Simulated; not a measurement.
# CHAlClNO: single points with varied inputs

Aim: run CHAlClNO under a spread of inputs, and see what each costs and gives.

The runs use an electronic-structure code, Gaussian basis; the settings change from run to run.

## 1. The geometry

An earlier PBE0-D4 in a triple-zeta def2 set relaxation fixed the geometry.

SMILES `N=[C]1[O][Al]1[Cl]`, 6 atoms, charge 0, spin multiplicity 1.

Atoms are counted from 1 here; the program's logs count them from 0.

Bond lengths: N1–C2 1.237 Å, N1–H6 1.023 Å, C2–O3 1.416 Å, C2–Al4 1.866 Å, O3–Al4 1.725 Å, Al4–Cl5 2.061 Å. Angles: C2–N1–H6 112.9°, N1–C2–O3 130.7°, N1–C2–Al4 167.7°, O3–C2–Al4 61.7°, C2–O3–Al4 72.1°, C2–Al4–O3 46.2°, C2–Al4–Cl5 173.8°, O3–Al4–Cl5 139.9°.

## 2. B3LYP5/cc-pVTZ-DK

Input file in.yaml:

```yaml
crystal:
  periodic: [false, false, false]
  atoms:
    - {symbol: N, position_ang: [0.772053, -0.040123, 1.674227]}
    - {symbol: C, position_ang: [0.272422, 0.041355, 0.545221]}
    - {symbol: O, position_ang: [-0.326230, -0.947637, -0.272667]}
    - {symbol: Al, position_ang: [-0.379733, 0.550484, -1.126915]}
    - {symbol: Cl, position_ang: [-1.031333, 1.318732, -2.925511]}
    - {symbol: H, position_ang: [0.735020, -0.986911, 2.059345]}
basis:
  gaussian: {orbitals: cc-pVTZ-DK}
hamiltonian: {xc: {name: B3LYP5}}
output: {forces: true}
```

Command:

```sh
$ dft run in.yaml --threads 2 --pin off --events-out ev --progress --plain --max-ram 4352MiB
```

Output:

```text
Functional definition: B3LYP5
  name "B3LYP5"
  cite "Stephens, Devlin, Chabalowski & Frisch, J. Phys. Chem. 98, 11623 (1994) doi:10.1021/j100096a001"
  cite "Becke, Phys. Rev. A 38, 3098 (1988) doi:10.1103/PhysRevA.38.3098"
  cite "Lee, Yang & Parr, Phys. Rev. B 37, 785 (1988) doi:10.1103/PhysRevB.37.785"
  cite "Vosko, Wilk & Nusair, Can. J. Phys. 58, 1200 (1980) doi:10.1139/p80-159"
  parameter a0 = 0.2
  parameter ax = 0.72
  parameter ac = 0.81
  exchange = (1 - a0 - ax)*slater_x + ax*b88_x + a0*exact_x
  correlation = (1 - ac)*vwn5_c + ac*lyp_c
1144 factors; their error is unknown
mean field evaluation 1: about -23752.2121 eV, gradient 7.0e1 eV
mean field evaluation 2: about -23670.0905 eV, gradient 1.8e2 eV
mean field evaluation 4: about -23761.7825 eV, gradient 1.1e1 eV
mean field evaluation 8: about -23762.0269 eV, gradient 2.1e-1 eV
mean field evaluation 16: about -23762.1206 eV, gradient 3.8e-3 eV
mean field -23762.12055370 eV, -873.2418238045 hartree, gradient 2.3e-5 eV, S^2 0.000000; 0 other end points of the search recorded, 0 dependent functions left out
the calculation of the forces begins
reference -23762.12079761 eV, -873.2418327682 hartree; 26, 26 occupied and 146, 146 virtual orbitals, 1144 factors
Total energy: -23762.12079761 eV, -873.2418327682 hartree
Relativity: scalar
Atom 0 at     0.772053    -0.040123     1.674227 Å, force     0.043579     0.011604     0.088694 eV/Å
Atom 1 at     0.272422     0.041355     0.545221 Å, force     0.184254     0.208833     0.298979 eV/Å
Atom 2 at    -0.326230    -0.947637    -0.272667 Å, force    -0.147816    -0.532954    -0.060126 eV/Å
Atom 3 at    -0.379733     0.550484    -1.126915 Å, force     0.006583     0.227051    -0.097220 eV/Å
Atom 4 at    -1.031333     1.318732    -2.925511 Å, force    -0.097057     0.116091    -0.268700 eV/Å
Atom 5 at     0.735020    -0.986911     2.059345 Å, force     0.010457    -0.030624     0.038373 eV/Å
Dipole moment:    -0.170309     0.116277    -0.428522 e Å
```

Wall time 2.4 s (2 threads of Intel Xeon 6975P-C, shared host).

Largest force 0.556 eV/Å, dipole 2.28 D.

## 3. revPBE/cc-pVTZ

This run has atoms shaken by 0.15 Å, density fitting with def2-universal-jkfit, D3(BJ) dispersion.

Input file in.yaml:

```yaml
crystal:
  periodic: [false, false, false]
  atoms:
    - {symbol: N, position_ang: [0.722613, 0.144678, 1.735513]}
    - {symbol: C, position_ang: [0.219452, 0.112067, 0.498531]}
    - {symbol: O, position_ang: [-0.276055, -0.970335, -0.310876]}
    - {symbol: Al, position_ang: [-0.496521, 0.559834, -1.035965]}
    - {symbol: Cl, position_ang: [-1.059906, 1.472431, -3.049856]}
    - {symbol: H, position_ang: [0.931828, -1.169058, 1.831228]}
basis:
  gaussian: {orbitals: cc-pVTZ, fitting: {mean_field: def2-universal-jkfit}}
hamiltonian: {xc: {name: revPBE}, dispersion: d3bj}
output: {forces: true}
```

Same command.

Output:

```text
Functional definition: revPBE
  name "revPBE"
  cite "Zhang & Yang, Phys. Rev. Lett. 80, 890 (1998) doi:10.1103/PhysRevLett.80.890"
  cite "Perdew, Burke & Ernzerhof, Phys. Rev. Lett. 77, 3865 (1996) doi:10.1103/PhysRevLett.77.3865"
  parameter kappa = 1.245
  parameter beta = 0.06672455060314922
  exchange = pbe_x(kappa = kappa, mu = beta*pi^2/3)
  correlation = pbe_c(beta = beta)
503 factors; integrals over basis functions are off by at most 1.2e0 eV
mean field evaluation 1: about -23696.6598 eV, gradient 6.8e1 eV
mean field evaluation 2: about -23567.1391 eV, gradient 2.1e2 eV
mean field evaluation 4: about -23705.4912 eV, gradient 2.3e1 eV
mean field evaluation 8: about -23706.7430 eV, gradient 6.5e-1 eV
mean field evaluation 16: about -23706.7434 eV, gradient 1.3e-4 eV
mean field -23706.74338984 eV, -871.2067505689 hartree, gradient 4.0e-5 eV, S^2 0.000000; 0 other end points of the search recorded, 0 dependent functions left out
the calculation of the forces begins
reference -23706.74344236 eV, -871.2067524988 hartree; 26, 26 occupied and 146, 146 virtual orbitals, 503 factors
Total energy: -23707.03610044 eV, -871.2175074849 hartree
Atom 0 at     0.722613     0.144678     1.735513 Å, force    -0.416654    -4.651149    -3.681065 eV/Å
Atom 1 at     0.219452     0.112067     0.498531 Å, force     2.094969    -0.166030     6.374954 eV/Å
Atom 2 at    -0.276055    -0.970335    -0.310876 Å, force     0.480265    -0.975890     0.492880 eV/Å
Atom 3 at    -0.496521     0.559834    -1.035965 Å, force    -1.845033     2.608741    -5.208143 eV/Å
Atom 4 at    -1.059906     1.472431    -3.049856 Å, force     0.448147    -0.844471     1.883138 eV/Å
Atom 5 at     0.931828    -1.169058     1.831228 Å, force    -0.761694     4.028799     0.138236 eV/Å
Dipole moment:    -0.187552     0.026632    -0.321138 e Å
```

Wall time 1.1 s (2 threads of Intel Xeon 6975P-C, shared host).

Largest force 6.712 eV/Å, dipole 1.79 D.

## 4. HSE06/def2-mTZVPP

Input file in.yaml:

```yaml
crystal:
  periodic: [false, false, false]
  atoms:
    - {symbol: N, position_ang: [0.772053, -0.040123, 1.674227]}
    - {symbol: C, position_ang: [0.272422, 0.041355, 0.545221]}
    - {symbol: O, position_ang: [-0.326230, -0.947637, -0.272667]}
    - {symbol: Al, position_ang: [-0.379733, 0.550484, -1.126915]}
    - {symbol: Cl, position_ang: [-1.031333, 1.318732, -2.925511]}
    - {symbol: H, position_ang: [0.735020, -0.986911, 2.059345]}
basis:
  gaussian: {orbitals: def2-mTZVPP}
hamiltonian: {xc: {name: HSE06}}
output: {forces: true}
```

Same command.

Output:

```text
Functional definition: HSE06
  name "HSE06"
  cite "Heyd, Scuseria & Ernzerhof, J. Chem. Phys. 118, 8207 (2003) doi:10.1063/1.1564060"
  cite "Krukau, Vydrov, Izmaylov & Scuseria, J. Chem. Phys. 125, 224106 (2006) doi:10.1063/1.2404663"
  cite "Heyd & Scuseria, J. Chem. Phys. 120, 7274 (2004) doi:10.1063/1.1668634"
  cite "Ernzerhof & Perdew, J. Chem. Phys. 109, 3313 (1998) doi:10.1063/1.476928"
  cite "Perdew, Burke & Ernzerhof, Phys. Rev. Lett. 77, 3865 (1996) doi:10.1103/PhysRevLett.77.3865"
  parent pbe
  parameter a = 0.25
  parameter omega = 0.11/bohr
  # The whole range is PBE's own exchange, as in plane waves. The composition of these papers is wPBEh.
  exchange = pbe_x - a*pbe_x_sr(omega) + a*exact_x_sr(omega)
  correlation = pbe_c
1069 factors; their error is unknown
84 factors; integrals over basis functions are off by at most 5.2e-7 eV
mean field evaluation 1: about -23690.8658 eV, gradient 6.5e1 eV
mean field evaluation 2: about -23620.0161 eV, gradient 1.7e2 eV
mean field evaluation 4: about -23699.4991 eV, gradient 1.2e1 eV
mean field evaluation 8: about -23699.7782 eV, gradient 1.8e-1 eV
mean field evaluation 16: about -23699.8922 eV, gradient 3.1e-4 eV
mean field -23699.89216554 eV, -870.9549727198 hartree, gradient 5.9e-5 eV, S^2 0.000000; 0 other end points of the search recorded, 0 dependent functions left out
the calculation of the forces begins
reference -23699.89220090 eV, -870.9549740190 hartree; 26, 26 occupied and 95, 95 virtual orbitals, 1069 factors
Total energy: -23699.89220090 eV, -870.9549740190 hartree
Atom 0 at     0.772053    -0.040123     1.674227 Å, force     0.014399     0.005273     0.028214 eV/Å
Atom 1 at     0.272422     0.041355     0.545221 Å, force     0.051510    -0.026133     0.125312 eV/Å
Atom 2 at    -0.326230    -0.947637    -0.272667 Å, force    -0.019739    -0.220789     0.065336 eV/Å
Atom 3 at    -0.379733     0.550484    -1.126915 Å, force     0.007092     0.177009    -0.071473 eV/Å
Atom 4 at    -1.031333     1.318732    -2.925511 Å, force    -0.059962     0.062729    -0.161569 eV/Å
Atom 5 at     0.735020    -0.986911     2.059345 Å, force     0.006701     0.001911     0.014180 eV/Å
Dipole moment:    -0.173718     0.105280    -0.430536 e Å
```

It took 1.4 s on 2 threads of Intel Xeon 6975P-C, shared host.

Largest force 0.231 eV/Å, dipole 2.29 D.

## 5. CCSD(T)/cc-pVTZ-DK

Set apart from the defaults: density fitting with cc-pVTZ-jkfit, high accuracy.

in.yaml, as its differences from that of step 4:

```diff
@@ -10,4 +10,5 @@
 basis:
-  gaussian: {orbitals: def2-mTZVPP}
-hamiltonian: {xc: {name: HSE06}}
-output: {forces: true}
+  gaussian: {orbitals: cc-pVTZ-DK, fitting: {mean_field: cc-pVTZ-jkfit}}
+hamiltonian: {xc: {name: HF}}
+correlation: {method: ccsd_t}
+accuracy: high
```

Same command.

Output:

```text
Functional definition: HF
  name "HF"
  cite "Fock, Z. Phys. 61, 126 (1930) doi:10.1007/BF01340294"
  parent pbe
  exchange = exact_x
  correlation = 0
509 factors; integrals over basis functions are off by at most 7.0e-1 eV
mean field evaluation 1: about -23703.6730 eV, gradient 4.4e1 eV
mean field evaluation 2: about -23706.2046 eV, gradient 3.0e1 eV
mean field evaluation 4: about -23707.8120 eV, gradient 2.0e0 eV
mean field evaluation 8: about -23707.8282 eV, gradient 2.9e-8 eV
mean field -23707.82821266 eV, -871.2466170721 hartree, gradient 2.9e-8 eV, S^2 0.000000; 0 other end points of the search recorded, 0 dependent functions left out
13 core orbitals not correlated: weight in the atoms' cores, before any rotation towards them, 1.000 or more for the frozen orbitals, at most 0.000 for the correlated occupied ones
reference -23707.82821266 eV, -871.2466170721 hartree; 13, 13 occupied and 146, 146 virtual orbitals, 509 factors
second order -22.95229739 eV of doubles, -0.00000000 eV of singles
cycle   1  -22.67652999 eV  change    2.8e-1 eV  update   1.3e-1
cycle   2  -23.28787745 eV  change   -6.1e-1 eV  update   4.3e-2
cycle   3  -23.45880503 eV  change   -1.7e-1 eV  update   2.4e-2
cycle   4  -23.44051736 eV  change    1.8e-2 eV  update   7.3e-3
cycle   5  -23.43474914 eV  change    5.8e-3 eV  update   4.0e-3
cycle   6  -23.43679636 eV  change   -2.0e-3 eV  update   1.5e-3
cycle   7  -23.43640569 eV  change    3.9e-4 eV  update   7.1e-4
cycle   8  -23.43603193 eV  change    3.7e-4 eV  update   2.7e-4
cycle   9  -23.43613343 eV  change   -1.0e-4 eV  update   1.2e-4
cycle  10  -23.43617354 eV  change   -4.0e-5 eV  update   4.1e-5
cycle  11  -23.43612149 eV  change    5.2e-5 eV  update   1.6e-5
cycle  12  -23.43614219 eV  change   -2.1e-5 eV  update   7.9e-6
cycle  13  -23.43613843 eV  change    3.8e-6 eV  update   3.0e-6
cycle  14  -23.43614347 eV  change   -5.0e-6 eV  update   1.7e-6
cycle  15  -23.43614441 eV  change   -9.4e-7 eV  update   4.7e-7
cycle  16  -23.43614406 eV  change    3.4e-7 eV  update   2.1e-7
cycle  17  -23.43614397 eV  change    8.7e-8 eV  update   9.2e-8
cycle  18  -23.43614396 eV  change    1.5e-8 eV  update   5.0e-8
cycle  19  -23.43614393 eV  change    3.1e-8 eV  update   3.3e-8
cycle  20  -23.43614458 eV  change   -6.5e-7 eV  update   1.9e-7
cycle  21  -23.43614454 eV  change    3.8e-8 eV  update   5.5e-8
cycle  22  -23.43614461 eV  change   -7.2e-8 eV  update   2.1e-8
cycle  23  -23.43614462 eV  change   -8.9e-9 eV  update   7.6e-9
cycle  24  -23.43614462 eV  change  -4.6e-10 eV  update   2.8e-9
perturbative correction -1.15054968 eV, -0.0422819207 hartree
Total energy: -23732.41490696 eV, -872.1501614221 hartree
Relativity: scalar
```

Run time: 35 s. Hardware: 2 threads of Intel Xeon 6975P-C, shared host; peak memory 2.4 GiB.

T1 0.017.

## 6. wB97X-V/STO-3G

in.yaml, as its differences from that of step 5:

```diff
@@ -10,5 +10,4 @@
 basis:
-  gaussian: {orbitals: cc-pVTZ-DK, fitting: {mean_field: cc-pVTZ-jkfit}}
-hamiltonian: {xc: {name: HF}}
-correlation: {method: ccsd_t}
-accuracy: high
+  gaussian: {orbitals: STO-3G}
+hamiltonian: {xc: {name: wB97X-V}}
+output: {forces: true}
```

Launched as before.

Output:

```text
Functional definition: wB97X-V
  name "wB97X-V"
  cite "Mardirossian & Head-Gordon, Phys. Chem. Chem. Phys. 16, 9904 (2014) doi:10.1039/C3CP54374A"
  cite "Becke, J. Chem. Phys. 107, 8554 (1997) doi:10.1063/1.475007"
  cite "Vydrov & Van Voorhis, J. Chem. Phys. 133, 244103 (2010) doi:10.1063/1.3521275"
  parameter omega = 0.3/bohr
  parameter cx = 0.167
  parameter cx1 = 0.603
  parameter cx2 = 1.194
  parameter css0 = 0.556
  parameter css1 = -0.257
  parameter cos0 = 1.219
  parameter cos1 = -1.850
  parameter b = 6.0
  parameter c = 0.01
  exchange = spin_sum(e_x_unif_sr(omega)*poly(b97_u_x, 1 - cx, cx1, cx2)) + cx*exact_x_sr(omega) + exact_x_lr(omega)
  correlation = spin_sum(e_c_pw_same_spin*poly(b97_u_same, css0, css1))
      + integral(e_c_pw_opposite_spin*poly(b97_u_opposite, cos0, cos1)) + vv10(b, c)
418 factors; integrals over basis functions are off by at most 4.8e-5 eV
147 factors; integrals over basis functions are off by at most 5.7e-7 eV
mean field evaluation 1: about -23424.6197 eV, gradient 3.8e1 eV
mean field evaluation 2: about -23425.6506 eV, gradient 4.1e1 eV
mean field evaluation 4: about -23429.9742 eV, gradient 2.3e0 eV
mean field evaluation 8: about -23429.9638 eV, gradient 7.8e-2 eV
mean field -23429.96387643 eV, -861.0352910588 hartree, gradient 2.7e-5 eV, S^2 0.000000; 0 other end points of the search recorded, 0 dependent functions left out
the calculation of the forces begins
reference -23429.96387553 eV, -861.0352910259 hartree; 26, 26 occupied and 8, 8 virtual orbitals, 418 factors
Total energy: -23429.96387553 eV, -861.0352910259 hartree
Atom 0 at     0.772053    -0.040123     1.674227 Å, force     1.954722     2.003492     3.273618 eV/Å
Atom 1 at     0.272422     0.041355     0.545221 Å, force    -1.510672     1.949666    -4.252034 eV/Å
Atom 2 at    -0.326230    -0.947637    -0.272667 Å, force    -1.048094    -1.366809    -1.611938 eV/Å
Atom 3 at    -0.379733     0.550484    -1.126915 Å, force     0.748073    -0.579806     1.916241 eV/Å
Atom 4 at    -1.031333     1.318732    -2.925511 Å, force    -0.015415    -0.057507    -0.005235 eV/Å
Atom 5 at     0.735020    -0.986911     2.059345 Å, force    -0.128613    -1.949035     0.679347 eV/Å
Dipole moment:    -0.098242    -0.047385    -0.190812 e Å
```

It took 1.4 s on 2 threads of Intel Xeon 6975P-C, shared host.

Largest force 4.916 eV/Å, dipole 1.06 D.

(Part 1 of 2 ends here.)
